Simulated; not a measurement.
The system is Cu3O2.

```
Cu O
1.0
    -2.02298    2.02298    3.67362
     2.02298   -2.02298    3.67362
     2.02298    2.02298   -3.67362
Cu O
3 2
Direct
  0.00000 0.00000 0.00000
  0.75000 0.25000 0.50000
  0.25000 0.75000 0.50000
  0.50000 0.00000 0.50000
  0.00000 0.50000 0.50000
```

The cell comes from a database or a generator and needn't be the stable form of this composition.

Base run:

```yaml
Program: an electronic-structure code
Functional: PBE
Potentials_or_basis: built-in PAW
Cutoff: "420 eV (not typed: the program's choice for these potentials)"
k_mesh: 9 × 9 × 9
Occupations: fermi-dirac, width 0.05 eV
Spin: no spin polarisation
Hubbard_terms: Cu d U = 4 eV
```

Its results: band gap on the k mesh none (metal or under the smearing width); pressure 3.0 GPa.

Task: The run is repeated on the same cell with these changes: hubbard terms from Cu d U = 4 eV to Cu d U = 2 eV. What comes out?

Result: Band gap on the k mesh none (metal or under the smearing width); pressure 1.8 GPa.

Caveats: an odd number of electrons without spin polarisation forces a metal; a magnetic or distorted state may lie lower; the run has no spin polarisation; U without spin polarisation on a metal has little footing; the density of states is complete only up to the lowest level of the last band computed.

Two timed runs behind this (inputs of 5 atoms) took 24 s of wall time each, on 2 threads of Arm Neoverse V2. Launch command: `dft run input.yaml --threads 2 --pin off --max-ram 5632MiB --backend cpu --events-out ev --progress --plain --runs-dir out`. The hosts were shared with other jobs. The program was a development build.
